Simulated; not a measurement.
# BeCo: properties at the relaxed cell

This session takes BeCo and sets out to see whether it has a gap, which orbitals make up the states near it and how charge is shared and see how the gap depends on the functional.

Computed with an electronic-structure code (DFT PBE, scalar-relativistic, plane waves, PAW, unless a step's input says otherwise).

2 further runs of the same task are left out: 1 that didn't finish, 1 set aside as unsound or not needed.

## (1) The starting structure

It takes space group Pm-3m (No. 221, cubic). Conventional cell: a = 2.593 Å, b = 2.593 Å, c = 2.593 Å, α = 90.00°, β = 90.00°, γ = 90.00°. Around Be (site symmetry m-3m) lie 8 Co at 2.25 Å. Co (site symmetry m-3m) has 8 Be at 2.25 Å as nearest neighbours.

Structure file:

```
CELL_PARAMETERS angstrom
2.59280 0.00000 0.00000
0.00000 2.59280 0.00000
0.00000 0.00000 2.59280
ATOMIC_POSITIONS crystal
Be 0.00000 0.00000 0.00000
Co 0.50000 0.50000 0.50000
```

It is the result of an earlier relaxation at this level (volume 8.72 Å³/atom; gap on the mesh: none (metal), site moments up to 0.4 μB).

## (2) Electronic structure at the relaxed geometry

input.yaml

```yaml
crystal:
  lattice:
    - [2.5928033935, 0.0, 0.0]
    - [0.0, 2.5928033935, 0.0]
    - [0.0, 0.0, 2.5928033935]
  atoms:
    - { symbol: Be, position: [0.0, 0.0, 0.0] }
    - { symbol: Co, position: [0.5, 0.5, 0.5], spin: 0.47 }
basis:
  ecutwfc: 420
kpoints:
  mp_grid: { grid: [16, 16, 16] }
  band_path:
    path:
      - [[0.0, 0.0, 0.0], [0.0, 0.5, 0.0], [0.5, 0.5, 0.0], [0.0, 0.0, 0.0], [0.5, 0.5, 0.5], [0.0, 0.5, 0.0]]
      - [[0.5, 0.5, 0.5], [0.5, 0.5, 0.0]]
    npoints: 14
hamiltonian:
  xc: pbe
scf:
  occupations: { method: gaussian, width: 0.1 }
  n_extra_bands: 6
output:
  forces: true
  stress: true
  eigenvalues: true
  populations: true
  dos: { projected: true, de: 0.02, nscf_kmesh: { grid: [24, 24, 24] } }
  bader: true
  write_density: true
  write_potential: true
  elf: true
  volumetric_format: npy
magnetization:
  spin_polarized: true
checkpoint:
  read: start.run
  write: ck
  compress: false
  write_wavefunctions: false
  write_every: 100000
```

Launch:

```
$ dft run input.yaml --threads 1 --pin off --max-ram 2560MiB --backend cpu --events-out ev --progress --plain --runs-dir out
```

The log of the run (excerpt; [...] marks lines left out):

```text
Warning: checkpoint.read: spin seed differs: saved cec940622267…, current c4a545aaaafc…; the loaded state replaces the seed-built initial guess (but the starting_ns of a DFT+U solve that opens without the state's occupation matrices), so the run may converge into the producing seed's [...]
Warning: RAYON_NUM_THREADS=1 ignored (pool sized by the plan → 1); use --threads N
scf.n_extra_bands = 6 over 10 filled bands (N_el = 19.0): the run solves 16 bands
[...]
Pseudopotentials: kind: paw
Pseudopotential: Be, paw, valence charge 2, recommended cutoff 420 eV (normal), Be.paw
Pseudopotential: Co, paw, valence charge 17, recommended cutoff 420 eV (normal), Co.paw
Functional definition: PBE
[...]
Crystal: 2 atoms, lattice volume = 17.430 Å³
[...]
  atom   1  Be    -0.00000000     0.00000000    -0.00000000
  atom   2  Co     0.00000000     0.00000000    -0.00000000
[...]
--- Stress (GPa, compression-positive) ---
        0.021964      -0.000000       0.000000
       -0.000000       0.021964      -0.000000
        0.000000       0.000000       0.021964
  P = ⅓ Tr σ = 0.0220 GPa (0.220 kbar)
--- Band table (eV; the first three rows and the last of 330) ---
  k-point 0 ↑: bands = ["-80.0339", "-43.2618", "-43.2618", "-43.2618", "5.0558", "11.8509", "11.8509", "14.4150", "14.4150", "14.4150", "22.3831", "22.3831", "22.3831", "29.9122", "29.9122", "36.6650"]
[...]
--- Löwdin populations: 2 sites ---
  site symbol       q [e]    m [muB]
     0     Be      1.0287    -0.0050
     1     Co     17.2231     0.4318
  spilling = 0.039376 (of n_electrons = 19.000000)
--- Bader charges: 2 sites ---
  site symbol  charge [e]  shift [e]    m [muB]
     0     Be      1.4348     0.0002    -0.0120
     1     Co     -1.4348     0.0002     0.4133
  estimated error of the sums over rays = 4.6e-4 e
```

Wall time 25 s (1 thread of Arm Neoverse V1, shared host); peak memory 0.36 GiB.

start.run is the saved state of the run that this one goes on from.

By site:

| atom | moment in the atom's sphere (μB) | Löwdin electrons | Bader charge (e) | Bader volume (Å³) |
| --- | --- | --- | --- | --- |
| Be1 | -0.02 | 1.03 | +1.43 | 2.3 |
| Co2 | 0.43 | 17.22 | -1.43 | 15.1 |

The Löwdin counts miss 0.75 of the 19 electrons, which the atomic orbitals do not span, so they are no charges.

bands.tsv at the labelled points (eV, zero at the Fermi level; the bands nearest the Fermi level):

```tsv
point	band 8 dn	band 9 up	band 9 dn	band 10 up	band 10 dn	band 11 up	band 11 dn	band 12 up
Γ	0.22	-0.28	0.22	-0.28	0.22	7.69	7.66	7.69
X	-1.05	-1.48	-1.05	-0.18	0.32	1.25	1.59	12.48
M	-1.37	-1.02	-0.56	-1.02	-0.56	0.46	0.85	6.36
Γ	0.22	-0.28	0.22	-0.28	0.22	7.69	7.66	7.69
R	0.90	0.50	0.90	6.67	6.71	6.67	6.71	6.67
X	-1.05	-1.48	-1.05	-0.18	0.32	1.25	1.59	12.48
R	0.90	0.50	0.90	6.67	6.71	6.67	6.71	6.67
M	-1.37	-1.02	-0.56	-1.02	-0.56	0.46	0.85	6.36
```

Counts of states by energy window (eV from the Fermi level), total and by projection:

```csv
from,to,total,Be 2s,Co 4s,Co 3d
-8,-7,0.23,0.09,0.13,0.01
-7,-6,0.33,0.11,0.17,0.03
-6,-5,0.43,0.13,0.20,0.08
-5,-4,0.87,0.28,0.12,0.43
-4,-3,1.30,0.16,0.16,0.84
-3,-2,2.20,0.05,0.05,1.85
-2,-1,2.18,0.04,0.02,1.92
-1,0,3.25,0.05,0.06,3.02
0,1,0.82,0.04,0.03,0.68
1,2,0.81,0.04,0.14,0.47
2,3,0.60,0.06,0.09,0.22
3,4,0.40,0.04,0.04,0.09
4,5,0.24,0.02,0.02,0.04
5,6,0.12,0.01,0.01,0.01
```

A further 8 or so states lie below the table's range.

Density in a lattice plane of the grid's cell (edges 2.59 and 2.59 Å, at 0.000 of the third edge), which holds Be.

Values in e/Å³, 12 rows by 12 columns:
```
0.10 0.15 0.22 0.26 0.27 0.26 0.26 0.26 0.27 0.26 0.22 0.15
0.20 0.22 0.26 0.28 0.28 0.27 0.27 0.27 0.28 0.28 0.26 0.22
0.26 0.26 0.28 0.28 0.29 0.28 0.28 0.28 0.29 0.28 0.28 0.26
0.26 0.27 0.28 0.29 0.29 0.30 0.30 0.30 0.29 0.29 0.28 0.27
0.25 0.26 0.27 0.28 0.30 0.32 0.34 0.32 0.30 0.28 0.27 0.26
0.25 0.26 0.27 0.28 0.30 0.34 0.36 0.34 0.30 0.28 0.27 0.26
0.25 0.26 0.27 0.28 0.30 0.32 0.34 0.32 0.30 0.28 0.27 0.26
0.26 0.27 0.28 0.29 0.29 0.30 0.30 0.30 0.29 0.29 0.28 0.27
0.26 0.26 0.28 0.28 0.29 0.28 0.28 0.28 0.29 0.28 0.28 0.26
0.20 0.22 0.26 0.28 0.28 0.27 0.27 0.27 0.28 0.28 0.26 0.22
0.10 0.15 0.22 0.26 0.27 0.26 0.26 0.26 0.27 0.26 0.22 0.15
0.06 0.10 0.20 0.26 0.26 0.25 0.25 0.25 0.26 0.26 0.20 0.10
```
Columns run along the first of these edges and rows up along the second, over one cell in 12 and 12 even steps from the bottom left corner. Atoms in the plane (fractional): Be at (0.00, 0.00).

ELF in the same plane.

Values, 12 rows by 12 columns:
```
0.00 0.01 0.10 0.31 0.46 0.49 0.48 0.49 0.46 0.31 0.10 0.01
0.06 0.10 0.24 0.41 0.47 0.46 0.45 0.46 0.47 0.41 0.24 0.10
0.27 0.31 0.41 0.47 0.46 0.43 0.41 0.43 0.46 0.47 0.41 0.31
0.45 0.46 0.47 0.46 0.43 0.40 0.38 0.40 0.43 0.46 0.47 0.46
0.50 0.49 0.46 0.43 0.40 0.37 0.37 0.37 0.40 0.43 0.46 0.49
0.50 0.48 0.45 0.41 0.38 0.37 0.36 0.37 0.38 0.41 0.45 0.48
0.50 0.49 0.46 0.43 0.40 0.37 0.37 0.37 0.40 0.43 0.46 0.49
0.45 0.46 0.47 0.46 0.43 0.40 0.38 0.40 0.43 0.46 0.47 0.46
0.27 0.31 0.41 0.47 0.46 0.43 0.41 0.43 0.46 0.47 0.41 0.31
0.06 0.10 0.24 0.41 0.47 0.46 0.45 0.46 0.47 0.41 0.24 0.10
0.00 0.01 0.10 0.31 0.46 0.49 0.48 0.49 0.46 0.31 0.10 0.01
0.00 0.00 0.06 0.27 0.45 0.50 0.50 0.50 0.45 0.27 0.06 0.00
```
Columns run along the first of these edges and rows up along the second, over one cell in 12 and 12 even steps from the bottom left corner. Atoms in the plane (fractional): Be at (0.00, 0.00).

Both are smooth fields of the valence electrons: close to the nuclei they are not physical.

Spin density (up less down) in a lattice plane of the grid's cell (edges 2.59 and 2.59 Å, at 0.000 of the third edge), which holds Be.

Values in e/Å³, 12 rows by 12 columns:
```
 0.00  0.00 -0.01 -0.01 -0.01  0.00  0.00  0.00 -0.01 -0.01 -0.01  0.00
 0.00 -0.01 -0.01 -0.01  0.00  0.00  0.00  0.00  0.00 -0.01 -0.01 -0.01
-0.01 -0.01 -0.01  0.00  0.00  0.00  0.00  0.00  0.00  0.00 -0.01 -0.01
-0.01 -0.01  0.00  0.00  0.00  0.00  0.00  0.00  0.00  0.00  0.00 -0.01
-0.01  0.00  0.00  0.00  0.00  0.00  0.00  0.00  0.00  0.00  0.00  0.00
 0.00  0.00  0.00  0.00  0.00  0.00  0.00  0.00  0.00  0.00  0.00  0.00
-0.01  0.00  0.00  0.00  0.00  0.00  0.00  0.00  0.00  0.00  0.00  0.00
-0.01 -0.01  0.00  0.00  0.00  0.00  0.00  0.00  0.00  0.00  0.00 -0.01
-0.01 -0.01 -0.01  0.00  0.00  0.00  0.00  0.00  0.00  0.00 -0.01 -0.01
 0.00 -0.01 -0.01 -0.01  0.00  0.00  0.00  0.00  0.00 -0.01 -0.01 -0.01
 0.00  0.00 -0.01 -0.01 -0.01  0.00  0.00  0.00 -0.01 -0.01 -0.01  0.00
 0.00  0.00  0.00 -0.01 -0.01 -0.01  0.00 -0.01 -0.01 -0.01  0.00  0.00
```
Columns run along the first of these edges and rows up along the second, over one cell in 12 and 12 even steps from the bottom left corner. Atoms in the plane (fractional): Be at (0.00, 0.00).

Outside the cores ELF peaks at 0.50 on the Be–Be line, 1.2 Å from Be; 0.47 beside Be, off the lines to its neighbours, 1.0 Å from Be.

(Part 1 of 3 ends here.)
